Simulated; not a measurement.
# Co3Ru: further runs on a relaxed guess

The task, for Co3Ru: see whether it has a gap, which orbitals make up the states near it and how charge is shared.

Method: DFT PBE, scalar-relativistic, plane waves, PAW.

**1. Starting point**

It takes space group P4/mmm (No. 123, tetragonal). The conventional cell has a = 2.574 Å, b = 2.574 Å, c = 7.012 Å, α = 90.00°, β = 90.00°, γ = 90.00°. Around Co (site symmetry 4mm) lie 8 Co at 2.47 to 2.57 Å and 4 Ru at 2.59 Å. Co (site symmetry 4/mmm) has 12 Co at 2.47 to 2.57 Å as nearest neighbours. Ru (site symmetry 4/mmm) has 4 Ru at 2.57 Å and 8 Co at 2.59 Å as nearest neighbours.

Structure file:

```cif
data_structure
_symmetry_space_group_name_H-M 'P 1'
_symmetry_Int_Tables_number 1
_cell_length_a 2.5739
_cell_length_b 2.5739
_cell_length_c 7.0116
_cell_angle_alpha 90.000
_cell_angle_beta 90.000
_cell_angle_gamma 90.000
_cell_volume 46.45
loop_
_atom_site_label
_atom_site_type_symbol
_atom_site_fract_x
_atom_site_fract_y
_atom_site_fract_z
_atom_site_occupancy
Co1 Co 0.50000 0.50000 0.26186 1
Co2 Co 0.00000 0.00000 0.50000 1
Co3 Co 0.50000 0.50000 0.73814 1
Ru1 Ru 0.00000 0.00000 0.00000 1
```

It is the end of an earlier relaxation with the same method, from a generated guess; it needn't be the stable form of this composition. At a tolerance of 0.05 Å it has space group P4/mmm (No. 123); it has 11.61 Å³/atom, an uncorrected energy of +0.13 eV/atom over the elements.

**2. Electronic structure at the relaxed geometry**

Contents of input.yaml:

```yaml
crystal:
  lattice:
    - [2.5739375798, 0.0, 0.0]
    - [0.0, 2.5739375798, 0.0]
    - [0.0, 0.0, 7.0115713341]
  atoms:
    - { symbol: Co, position: [0.5, 0.5, 0.2618598387], spin: 1.45 }
    - { symbol: Co, position: [0.0, 0.0, 0.5], spin: 1.93 }
    - { symbol: Co, position: [0.5, 0.5, 0.7381401613], spin: 1.45 }
    - { symbol: Ru, position: [0.0, 0.0, 0.0] }
basis:
  ecutwfc: 420
kpoints:
  mp_grid: { grid: [18, 18, 8] }
  band_path:
    path:
      - [[0.0, 0.0, 0.0], [0.0, 0.5, 0.0], [0.5, 0.5, 0.0], [0.0, 0.0, 0.0], [0.0, 0.0, 0.5], [0.0, 0.5, 0.5], [0.5, 0.5, 0.5], [0.0, 0.0, 0.5]]
      - [[0.0, 0.5, 0.0], [0.0, 0.5, 0.5]]
      - [[0.5, 0.5, 0.0], [0.5, 0.5, 0.5]]
    npoints: 14
hamiltonian:
  xc: pbe
scf:
  occupations: { method: gaussian, width: 0.1 }
  n_extra_bands: 10
output:
  forces: true
  stress: true
  eigenvalues: true
  populations: true
  dos: { projected: true, de: 0.02, nscf_kmesh: { grid: [22, 22, 10] } }
  bader: true
  write_density: true
  write_potential: true
  elf: true
  volumetric_format: npy
magnetization:
  spin_polarized: true
checkpoint:
  read: start.run
  write: ck
  compress: false
  write_wavefunctions: false
  write_every: 100000
```

Run with:

```bash
$ dft run input.yaml --threads 1 --pin off --max-ram 2560MiB --backend cpu --events-out ev --progress --plain --runs-dir out
```

Log:

```text
Warning: checkpoint.read: spin seed differs: saved 544f6a9b58ca…, current dbebee4799ef…; the loaded state replaces the seed-built initial guess (but the starting_ns of a DFT+U solve that opens without the state's occupation matrices), so the run may converge into the producing seed's basin, or, where the symmetry group that follows from this deck's starting moments and starting_ns does not hold the saved magnetisation, lose that magnetisation at its first build. Where atoms have moved since the state was saved, this difference can also decide whether moments are moved with them. A self-consistent run of this deck without the state starts from its starting moments and, under a DFT+U term, its starting_ns
Warning: RAYON_NUM_THREADS=1 ignored (pool sized by the plan → 1); use --threads N
scf.n_extra_bands = 10 over 34 filled bands (N_el = 67.0): the run solves 44 bands
Engine: dft, aarch64-unknown-linux-gnu
Pseudopotentials: kind: paw
Pseudopotential: Co, paw, valence charge 17, recommended cutoff 420 eV (normal), Co.paw
Pseudopotential: Ru, paw, valence charge 16, recommended cutoff 420 eV (normal), Ru.paw
Functional definition: PBE
  parameter kappa = 0.804
  parameter beta = 0.06672455060314922
  exchange = pbe_x(kappa = kappa, mu = beta*pi^2/3)
  correlation = pbe_c(beta = beta)
Crystal: 4 atoms, lattice volume = 46.453 Å³
Basis set: ecut = 420 eV, 923 PW (Γ), exchange–correlation on 36×36×96 points (8 copies of the dense FFT grid, shifted against one another)
Bands: 44, of which v1, the nominal top of the filled ones, is band 34 counted from 1 (33 counted from 0)
Symmetry: 16 space group operations
Space group: P4/mmm (ITA 123), of the structure as read, at distance tolerance 3.6e-5 Å
Magnetic group: BNS 123.339 (UNI 999), of the structure as read, at distance tolerance 3.6e-5 Å
k-points: 275 of 2592
Non-local potential: Co, projectors of the file, l = 0: 3, l = 1: 2, l = 2: 3, l = 3: 1
Non-local potential: Ru, projectors of the file, l = 0: 3, l = 1: 2, l = 2: 2, l = 3: 1
PAW form: soft (Blöchl's): semilocal exchange-correlation on the pseudo side does not see the compensation charge
PAW one-centre angular grid: Co, 590 points (default); XC on 64 Gauss nodes
PAW one-centre angular grid: Ru, 590 points (default); XC on 64 Gauss nodes
Initial density: read from a saved state, or passed on in memory by an earlier SCF of this step, an earlier step, the calling program or the single point that the run made first
Stability of the state it starts from, as read at its close in the collinear treatment: not read negative (Ritz values of 1 − χ₀K, real part plus size of imaginary part, from 0.10 to 0.99, by its mixing steps under the symmetry group of the SCF that read it); its run was given moments
Starting moments: Σ|m| = 4.83 μB on 3 of 4 sites; this step starts from the density that it was given
Initial wavefunctions: pseudopotential atomic-orbital guess
Functional: x = pbe(κ = 0.804, μ = 0.2195149727645171), c = pbe(β = 0.06672455060314922)
iter 1 solved again at ethr=3.25e-8 eV; its pass at ethr=3.10e-3 eV (dr2=2.18e-5 eV) is discarded
SCF iter   1: F=—  HF=-21256.653267 eV  |F-HF|=—  |Δ(HF+E_count)|=         —  Δρ=1.03e-6 (↑5.18e-7 ↓1.03e-6)  dr2=1.75e-9  dr2_m=7.87e-11  M=4.130 μB ∫|m|=4.725 μB  β_m=0.30  ethr=3.25e-8  ⟨swp⟩=3.4  Hψ=151025  notcnv=0
eigensolver tolerance schedule: the retry pair's looser diagonalisation over-reported the residual by 12450.91 of it (diagonalisation noise at 0.15 of the residual, at the tolerance the schedule requests for it); recorded, not acted on — ethr = c·dr2/N_el stays at c = 1.0e-1
preconditioner: auto → Kerker (q_TF=auto, 2.900 Å⁻¹)  [metal: Δε(μ)=0.001 eV  Ē_g=7.976 eV  σ=0.100 eV  W_gap=0.01  n_scr=18 (ndim 8)  ℏωp=32.2 eV  f_vac=0.000  D(μ)=5.91/eV (n_scr^D=74)]
spin=Collinear: Kerker preconditioning applied to the charge; magnetization (m = ρ↑ − ρ↓) channel mixes plain (no charge-response kernel on spin).
SCF iter   2: F=-21256.653267 eV  HF=-21256.653267 eV  |F-HF|=4.75e-9  |Δ(HF+E_count)|=   4.92e-9  Δρ=1.95e-6 (↑8.07e-7 ↓1.95e-6)  dr2=5.00e-9  dr2_m=2.10e-10  M=4.130 μB ∫|m|=4.725 μB  ethr=2.61e-12  ⟨swp⟩=9.5  Hψ=145803  notcnv=0
SCF 1 converged in 2 iterations: F = -21256.653267 eV  dr2 = 5.00e-9
NSCF: frozen V_eff on 129 k-points
NSCF: frozen V_eff on 468 k-points
SCF converged after 2 iterations
Magnetization: 4.1296 μB (35.5648 up, 31.4352 down)
Absolute magnetization: 4.7278 μB (∫|ρ↑−ρ↓|, with the PAW one-centre terms)
Spin contamination: 0.1889 ħ² per cell (⟨S²⟩ above its minimum at these occupations)
Per-site moments (μB) at R_I (Å): [(1.3218899531797685, 1.018849788318664), (1.7551018731700267, 1.018849788318664), (1.321889953179768, 1.018849788318664), (-0.07654589570010356, 1.0617492516675)]
Free energy (F): -21256.653267 eV
Harris-Foulkes:  -21256.653267 eV  (|F-HF|=4.75e-9)
Internal energy: -21256.623702 eV  (E = F + TS)
E sigma→0 (E₀):  -21256.638484 eV
Entropy (-TS):   -0.029565 eV (-7.391 meV/atom)
Fermi energy:    19.986913 eV
--- Per-component energies (eV) ---
  E_band       = -777.491577
  E_kinetic    = 1874.970520
  E_local      = -9985.178082  (includes V_loc(G=0)·N_el)
  E_nonlocal   = 1705.357321
  E_hartree    = 4084.210989
  E_xc         = -667.477619
  E_vxc        = -854.674367  (∫ρ·V_xc dr)
  E_paw        = -8005.601518  (= ΣΔE_a)
  E_vpaw       = -1686.392179  (= ΣTr[D̂ρ^β])
  E_aug_tail   = 0.000075  (compensation charges beyond the density's cutoff)
  E_ewald      = -10262.905387
  E_smearing   = -0.029565  (= −TS)
  E_closure    = 0.000000  (closes the sum)
  Σ components = -21256.653267   (vs F -21256.653267, Δ=0.00e0)
--- Forces (eV/Å), atoms counted from 1 ---
  atom   1  Co     0.00000000     0.00000000    -0.00183642
  atom   2  Co    -0.00000000     0.00000000     0.00000000
  atom   3  Co     0.00000000     0.00000000     0.00183642
  atom   4  Ru    -0.00000000     0.00000000     0.00000000
  max |Σ_I F_I| component: 2.84e-29 eV/Å
--- Stress (GPa, compression-positive) ---
       -0.028203       0.000000       0.000000
        0.000000      -0.028203       0.000000
        0.000000       0.000000      -0.027357
  P = ⅓ Tr σ = -0.0279 GPa (-0.279 kbar)
--- Band table (eV; the first three rows and the last of 550) ---
  k-point 0 ↑: bands = ["-76.2132", "-75.8322", "-75.8303", "-53.0437", "-39.5347", "-39.3878", "-39.3878", "-39.1358", "-39.1083", "-39.0129", "-39.0129", "-39.0063", "-39.0063", "-23.0114", "-22.6020", "-22.6020", "11.2235", "13.8214", "14.2226", "14.5964", "14.6418", "15.9306", "16.5614", "17.3203", "17.3203", "17.5666", "18.0402", "18.1855", "18.2992", "18.3424", "18.3424", "18.5493", "18.5493", "18.7896", "18.9343", "19.1192", "20.6063", "20.6063", "21.2544", "23.3381", "31.3798", "33.5305", "33.5305", "37.2429"]
  k-point 1 ↑: bands = ["-76.2132", "-75.8322", "-75.8303", "-53.0437", "-39.5347", "-39.3878", "-39.3878", "-39.1361", "-39.1081", "-39.0130", "-39.0130", "-39.0063", "-39.0063", "-23.0114", "-22.6020", "-22.6020", "11.2783", "13.5534", "14.2438", "14.6498", "14.7429", "15.8777", "16.6297", "17.3355", "17.3355", "17.5429", "18.0457", "18.2016", "18.2016", "18.3011", "18.3670", "18.6977", "18.6977", "18.7808", "18.9230", "19.1289", "20.5796", "20.5796", "21.2540", "23.0840", "31.6700", "33.6282", "33.6282", "37.2394"]
  k-point 2 ↑: bands = ["-76.2132", "-75.8322", "-75.8303", "-53.0437", "-39.5347", "-39.3878", "-39.3878", "-39.1366", "-39.1076", "-39.0130", "-39.0130", "-39.0062", "-39.0062", "-23.0114", "-22.6020", "-22.6020", "11.4402", "13.0701", "14.2740", "14.6704", "14.9205", "15.7732", "16.7811", "17.3790", "17.3790", "17.4752", "18.0137", "18.0137", "18.1183", "18.3057", "18.6414", "18.8990", "18.9019", "18.9019", "18.9356", "19.1491", "20.5106", "20.5106", "21.2532", "22.4293", "32.4197", "33.9157", "33.9157", "36.6864"]
  k-point 274 ↓: bands = ["-74.2120", "-74.2118", "-74.0624", "-52.8963", "-37.6005", "-37.6005", "-37.5641", "-37.5641", "-37.5576", "-37.5558", "-37.4061", "-37.3833", "-37.3833", "-23.3857", "-23.3857", "-22.8532", "13.7782", "15.4149", "15.4149", "16.0614", "16.3741", "16.4287", "16.9484", "16.9484", "18.9536", "18.9536", "19.5709", "19.5709", "20.4849", "20.5570", "20.7721", "20.9231", "21.0575", "21.0586", "21.1462", "22.8693", "24.9564", "24.9564", "25.3759", "25.3759", "29.3603", "29.7064", "30.6109", "30.9727"]
--- Löwdin populations: 4 sites ---
  site symbol       q [e]    m [muB]
     0     Co     16.7024     1.3025
     1     Co     16.7447     1.7591
     2     Co     16.7024     1.3025
     3     Ru     16.1072    -0.0915
  spilling = 0.011093 (of n_electrons = 67.000000)
--- Bader charges: 4 sites ---
  site symbol  charge [e]  shift [e]    m [muB]
     0     Co      0.0445     0.0009     1.2821
     1     Co      0.0180     0.0000     1.6983
     2     Co      0.0445     0.0009     1.2821
     3     Ru     -0.1070     0.0017    -0.1329
  estimated error of the sums over rays = 3.7e-4 e
```

It took 3.1 min on 1 thread of Arm Neoverse V1, shared host; peak memory 0.98 GiB.

start.run is the saved state of the run that this one goes on from.

Per atom:

| atom | moment in the atom's sphere (μB) | Löwdin electrons | Bader charge (e) | Bader volume (Å³) |
| --- | --- | --- | --- | --- |
| Co1 | 1.32 | 16.70 | +0.04 | 10.7 |
| Co2 | 1.76 | 16.74 | +0.02 | 11.0 |
| Co3 | 1.32 | 16.70 | +0.04 | 10.7 |
| Ru4 | -0.08 | 16.11 | -0.11 | 13.9 |

The Löwdin counts miss 0.74 of the 67 electrons, which the atomic orbitals do not span, so they are no charges.


```tsv
point	band 30 dn	band 35 up	band 31 dn	band 32 dn	band 36 up	band 33 dn	band 34 dn	band 37 up
Γ	-0.44	-1.05	-0.42	-0.42	-0.87	-0.09	0.33	0.62
X	-0.57	-0.16	-0.18	-0.18	-0.02	0.03	0.20	0.14
M	1.07	0.59	1.07	1.16	2.33	1.31	1.36	2.33
Γ	-0.44	-1.05	-0.42	-0.42	-0.87	-0.09	0.33	0.62
Z	0.01	-0.81	0.02	0.14	0.15	0.64	0.64	0.41
R	-1.21	-0.20	-1.00	-0.81	0.46	0.54	0.69	0.60
A	0.57	0.56	0.79	0.94	2.89	1.07	1.07	4.65
Z	0.01	-0.81	0.02	0.14	0.15	0.64	0.64	0.41
X	-0.57	-0.16	-0.18	-0.18	-0.02	0.03	0.20	0.14
R	-1.21	-0.20	-1.00	-0.81	0.46	0.54	0.69	0.60
M	1.07	0.59	1.07	1.16	2.33	1.31	1.36	2.33
A	0.57	0.56	0.79	0.94	2.89	1.07	1.07	4.65
```

States per cell in windows of 1 eV, from dos.tsv and pdos.tsv (zero at the Fermi level):

```
from  to  total  Co 4s  Co 3d  Ru 4d
  -8  -7   0.33   0.24   0.00   0.01
  -7  -6   0.66   0.38   0.04   0.10
  -6  -5   2.35   0.65   0.48   0.99
  -5  -4   4.37   0.45   2.10   1.60
  -4  -3   5.17   0.27   3.40   1.29
  -3  -2   7.65   0.24   5.96   1.14
  -2  -1   7.81   0.16   6.29   1.05
  -1   0   6.58   0.14   5.18   1.06
   0   1   5.66   0.17   3.89   1.45
   1   2   2.76   0.26   1.57   0.70
   2   3   1.09   0.27   0.32   0.18
   3   4   1.10   0.28   0.19   0.15
   4   5   0.95   0.22   0.12   0.07
   5   6   0.75   0.14   0.07   0.03
```

Below -8 eV lie 32 or so more states.

Density in a lattice plane of the grid's cell (edges 2.57 and 7.01 Å, at 0.000 of the third edge), which holds Co and Ru.

Values in e/Å³, 12 rows by 6 columns:
```
 5.08  2.76  0.64  0.36  0.64  2.76
 0.37  0.33  0.29  0.29  0.29  0.33
 0.19  0.21  0.27  0.33  0.27  0.21
 0.25  0.26  0.28  0.28  0.28  0.26
 4.02  1.69  0.42  0.28  0.42  1.69
56.91 12.25  0.87  0.31  0.87 12.25
 4.02  1.69  0.42  0.28  0.42  1.69
 0.25  0.26  0.28  0.28  0.28  0.26
 0.19  0.21  0.27  0.33  0.27  0.21
 0.37  0.33  0.29  0.29  0.29  0.33
 5.08  2.76  0.64  0.36  0.64  2.76
10.09  7.58  1.60  0.50  1.60  7.58
```
Columns run along the first of these edges and rows up along the second, over one cell in 6 and 12 even steps from the bottom left corner. Atoms in the plane (fractional): Co at (0.00, 0.50), Ru at (0.00, 0.00).

ELF in the same plane.

Values, 12 rows by 6 columns:
```
0.69 0.56 0.26 0.30 0.26 0.56
0.21 0.23 0.31 0.34 0.31 0.23
0.27 0.28 0.29 0.28 0.29 0.28
0.18 0.25 0.34 0.35 0.34 0.25
0.43 0.25 0.19 0.34 0.19 0.25
0.98 0.75 0.19 0.25 0.19 0.75
0.43 0.25 0.19 0.34 0.19 0.25
0.18 0.25 0.34 0.35 0.34 0.25
0.27 0.28 0.29 0.28 0.29 0.28
0.21 0.23 0.31 0.34 0.31 0.23
0.69 0.56 0.26 0.30 0.26 0.56
0.14 0.64 0.44 0.28 0.44 0.64
```
Columns run along the first of these edges and rows up along the second, over one cell in 6 and 12 even steps from the bottom left corner. Atoms in the plane (fractional): Co at (0.00, 0.50), Ru at (0.00, 0.00).

Both are smooth fields of the valence electrons: close to the nuclei they are not physical.

Spin density (up less down) in a lattice plane of the grid's cell (edges 2.57 and 7.01 Å, at 0.000 of the third edge), which holds Co and Ru.

Ten even steps from ' ' (-0.04 e/Å³) to '@' (7.79 e/Å³):
```
                
                
                
                
                
                
                
                
--..          ..
@@--          --
--..          ..
                
                
                
                
                
                
                
                
                
```
Columns run along the first of these edges and rows up along the second, over one cell in 8 and 20 even steps from the bottom left corner. Atoms in the plane (fractional): Co at (0.00, 0.50), Ru at (0.00, 0.00).

**3. A run with other settings**

Contents of input.yaml:

```yaml
crystal:
  lattice:
    - [2.5739375798, 0.0, 0.0]
    - [0.0, 2.5739375798, 0.0]
    - [0.0, 0.0, 7.0115713341]
  atoms:
    - { symbol: Co, position: [0.5, 0.5, 0.2618598387], spin: 2.0 }
    - { symbol: Co, position: [0.0, 0.0, 0.5], spin: 1.93 }
    - { symbol: Co, position: [0.5, 0.5, 0.7381401613], spin: 1.45 }
    - { symbol: Ru, position: [0.0, 0.0, 0.0] }
basis:
  ecutwfc: 420
kpoints:
  mp_grid: { grid: [18, 18, 8] }
hamiltonian:
  xc: pbe
scf:
  occupations: { method: gaussian, width: 0.1 }
  max_iter: 75
output:
  forces: true
  eigenvalues: true
  stress: true
```

Run with:

```bash
$ dft run input.yaml --threads 1 --pin off --max-ram 2560MiB --backend cpu --events-out ev --progress --plain --runs-dir out
```

Log:

```text
Error: inconsistent input (magnetization.spin_polarized): false but per-atom `spin:`, `per_species`, `initial_magnetization`, `magnetic_field`, or `spin_locking` is set
```

Run time: 0.02 s. Hardware: 1 thread of Arm Neoverse V1, shared host; peak memory 0.03 GiB.

**4. What went wrong**

The run ended at the input check. Its message: «inconsistent input (magnetization.spin_polarized): false but per-atom `spin:`, `per_species`, `initial_magnetization`, `magnetic_field`, or `spin_locking` is set»

Look at the input: magnetization.spin_polarized is missing. The atoms carry spins in the input while the run has one spin channel.

Remedy: make the spin settings agree.

**5. Summary of results**

```
                 quantity                          value
                      gap                   none (metal)
states at the Fermi level           5.25 per eV per cell
            Bader charges  Co +0.02 to +0.04, Ru -0.11 e
```

In words: Bands cross the Fermi level: a metal at this level of theory. Of the projected weight within 0.25 eV of the Fermi level, the largest part is Co 3d (72 %). Charge transfer between the atoms is small (Bader charges up to 0.1 e). Other magnetic orders were not searched.
